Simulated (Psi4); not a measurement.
**TPSSh/cc-pVTZ run of CH3Br (bromomethane)**

What is the vertical singlet–triplet gap of CH3Br (bromomethane) at TPSSh/cc-pVTZ? 

The calculation is run with Psi4 1.11.

2 further runs of the same task are left out: 2 set aside as unsound or not needed.

**Measured values to compare with.**

NIST CCCBDB quotes, for the gas: dipole moment 1.81 D.

The results are compared with them further down.

### 1 The system as given

CH3Br: 5 atoms, total charge 0, spin state singlet. SMILES: `CBr`. The shape is that of a PBE0-D4/def2-TZVP optimisation.

Bond lengths: C1–Br2 1.933 Å, C1–H3 1.086 Å, C1–H4 1.086 Å, C1–H5 1.086 Å. Angles: Br2–C1–H3 108.0°, Br2–C1–H4 108.0°, Br2–C1–H5 108.0°, H3–C1–H4 110.9°, H3–C1–H5 110.9°, H4–C1–H5 110.9°.

### 2 The energy at TPSSh/cc-pVTZ

job.json

```json
{
  "schema_name": "qcschema_input",
  "schema_version": 1,
  "molecule": {
    "schema_name": "qcschema_molecule",
    "schema_version": 2,
    "symbols": ["C", "Br", "H", "H", "H"],
    "geometry": [-0.20087789, 0.23357015, 0.16705179, 1.89180482, -2.2003971, -1.57451981, 0.97604354, 1.84002633, 0.66386079, -0.95676834, -0.66915202, 1.84815215, -1.71020214, 0.79595264, -1.10454492],
    "molecular_charge": 0,
    "molecular_multiplicity": 1,
    "fix_symmetry": "c1"
  },
  "driver": "energy",
  "model": {
    "method": "tpssh",
    "basis": "cc-pVTZ"
  },
  "keywords": {
    "puream": true,
    "e_convergence": 1e-09,
    "d_convergence": 1e-08,
    "scf_type": "pk",
    "dft_radial_points": 99,
    "dft_spherical_points": 590,
    "scf_properties": ["DIPOLE", "QUADRUPOLE", "LOWDIN_CHARGES"]
  }
}
```

Run with:

```bash
psi4 --qcschema job.json -n 1 --memory 1600MB
```

stdout:

```text
[...]
  Running in c1 symmetry.
[...]
  Nuclear repulsion =   89.459743218934292
[...]
  Multiplicity = 1
[...]
  Nalpha       = 22
  Nbeta        = 22
[...]
    Number of basis functions: 115
[...]
   @RKS iter   1: -2613.67983259823632   -1.35470e+00   1.08263e-02 DIIS/ADIIS
[...]
   @RKS iter  10: -2614.04880640155807   -8.18545e-12   5.64672e-09 DIIS
[...]
    Orbital Energies [Eh]
    ---------------------
    Doubly Occupied:
       1A   -482.555137     2A    -62.268670     3A    -56.055453
       4A    -56.051547     5A    -56.051547     6A    -10.169078
       7A     -8.611890     8A     -6.433332     9A     -6.420953
      10A     -6.420953    11A     -2.557270    12A     -2.553956
      13A     -2.553956    14A     -2.544372    15A     -2.544372
      16A     -0.787157    17A     -0.654571    18A     -0.432379
      19A     -0.432353    20A     -0.375443    21A     -0.266874
      22A     -0.266870
[...]
  @RKS Final Energy: -2614.04880640155807
   => Energetics <=
    Nuclear Repulsion Energy =             89.4597432189342925
    One-Electron Energy =               -3813.2387415625589711
    Two-Electron Energy =                1197.9195794824640871
    DFT Exchange-Correlation Energy =     -88.1893875403973624
    Empirical Dispersion Energy =           0.0000000000000000
    VV10 Nonlocal Energy =                  0.0000000000000000
    Total Energy =                      -2614.0488064015580676
[...]
 Multipole Moments:
 ------------------------------------------------------------------------------------
     Multipole            Electronic (a.u.)      Nuclear  (a.u.)        Total (a.u.)
 ------------------------------------------------------------------------------------
 L = 1.  Multiply by 2.5417464519 to convert [e a0] to [Debye]
 Dipole X            :          4.2498751           -4.6833051           -0.4334301
 Dipole Y            :         -4.9431464            5.4472597            0.5041133
 Dipole Z            :         -3.5371478            3.8978624            0.3607146
 Magnitude           :                                                    0.7563774
 L = 2.  Multiply by 1.3450342976 to convert [e a0^2] to [Debye ang]
 Quadrupole XX       :        -57.8486141           39.6813180          -18.1672961
 Quadrupole XY       :         38.3743045          -39.5039268           -1.1296223
[...]
```

The result, in JSON:

```text
{
 "driver": "energy",
 "model": {
  "method": "tpssh",
  "basis": "cc-pVTZ"
 },
 "success": true,
 "return_result": -2614.048806401558,
 "properties": {
  "calcinfo_nbasis": 115,
  "calcinfo_nmo": 115,
  "calcinfo_nalpha": 22,
  "calcinfo_nbeta": 22,
  "calcinfo_natom": 5,
  "nuclear_repulsion_energy": 89.45974321893429,
  "return_energy": -2614.048806401558,
  "scf_one_electron_energy": -3813.238741562559,
  "scf_two_electron_energy": 1197.919579482464,
  "scf_xc_energy": -88.18938754039736,
  "scf_dipole_moment": [-0.43343006634536874, 0.5041132921426641, 0.36071457187882006],
  "scf_total_energy": -2614.048806401558,
  "scf_iterations": 10
 }
}
```

Run time: 35 s. Hardware: 1 thread of Intel Xeon 6975P-C (Granite Rapids), shared host; peak memory 1.5 GiB.

### 3 The triplet

ch3br.inp

```
memory 1.6 GB

molecule mol {
  0 3
  C     -0.106300     0.123600     0.088400
  Br     1.001100    -1.164400    -0.833200
  H      0.516500     0.973700     0.351300
  H     -0.506300    -0.354100     0.978000
  H     -0.905000     0.421200    -0.584500
  symmetry c1
}

set basis cc-pVTZ
set reference uks
set puream true
set e_convergence 1e-09
set d_convergence 1e-08
set scf_type pk
set dft_radial_points 99
set dft_spherical_points 590
set maxiter 100

energy('tpssh')
```

Run with:

```bash
psi4 -n 1 ch3br.inp ch3br.out
```

ch3br.out:

```text
[...]
  Running in c1 symmetry.
[...]
  Nuclear repulsion =   89.459743213779106
[...]
  Multiplicity = 3
[...]
  Nalpha       = 23
  Nbeta        = 21
[...]
    Number of basis functions: 115
[...]
   @UKS iter   1: -2613.37344348807164   -1.04831e+00   1.12943e-02 ADIIS/DIIS
[...]
   @UKS iter  44: -2613.83820984612703   -2.17824e-10   4.55981e-09 DIIS
[...]
   @S^2 Observed:                2.004999200E+00
[...]
    Orbital Energies [Eh]
    ---------------------
    Alpha Occupied:
       1A   -482.614639     2A    -62.325727     3A    -56.114495
       4A    -56.110071     5A    -56.107611     6A    -10.104229
       7A     -8.671039     8A     -6.495447     9A     -6.482528
      10A     -6.475541    11A     -2.619247    12A     -2.616944
      13A     -2.611772    14A     -2.602109    15A     -2.601831
      16A     -0.828513    17A     -0.664411    18A     -0.433887
      19A     -0.416381    20A     -0.398475    21A     -0.345865
      22A     -0.306547    23A     -0.073274
    Alpha Virtual:
      24A      0.049986    25A      0.095316    26A      0.100331
[...]
  @UKS Final Energy: -2613.83820984612703
   => Energetics <=
    Nuclear Repulsion Energy =             89.4597432137791060
    One-Electron Energy =               -3811.4627574643127446
    Two-Electron Energy =                1196.3590091719095199
    DFT Exchange-Correlation Energy =     -88.1942047675026970
    Empirical Dispersion Energy =           0.0000000000000000
    VV10 Nonlocal Energy =                  0.0000000000000000
    Total Energy =                      -2613.8382098461270289
[...]
 Multipole Moments:
 ------------------------------------------------------------------------------------
     Multipole            Electronic (a.u.)      Nuclear  (a.u.)        Total (a.u.)
 ------------------------------------------------------------------------------------
 L = 1.  Multiply by 2.5417464519 to convert [e a0] to [Debye]
 Dipole X            :          4.5924311           -4.6833051           -0.0908740
 Dipole Y            :         -5.3289865            5.4472597            0.1182732
 Dipole Z            :         -3.7951529            3.8978624            0.1027095
 Magnitude           :                                                    0.1810963
[...]
```

Wall time 2.9 min (1 thread of Intel Xeon 6975P-C (Granite Rapids), shared host); peak memory 1.5 GiB.

### 4 Results

At TPSSh/cc-pVTZ:

| quantity | value |
| --- | --- |
| singlet: total energy | -2614.04881 Eh |
| singlet: dipole moment | 1.92 D |
| singlet: HOMO energy | -7.26 eV |
| singlet: LUMO energy | -0.42 eV |
| singlet: HOMO–LUMO gap | 6.84 eV |
| triplet: total energy | -2613.83821 Eh |
| triplet: dipole moment | 0.46 D |
| triplet: HOMO energy (highest over α and β) | -1.99 eV |
| triplet: ⟨S²⟩ | 2.005 |
| vertical energy of the triplet above the singlet | 5.731 eV |

What this shows: At this shape the triplet lies 5.73 eV (553 kJ/mol) above the singlet. At TPSSh/cc-pVTZ: The measured dipole moment is 1.81 D (NIST CCCBDB); the computed value is 0.11 D (6 %) too high.
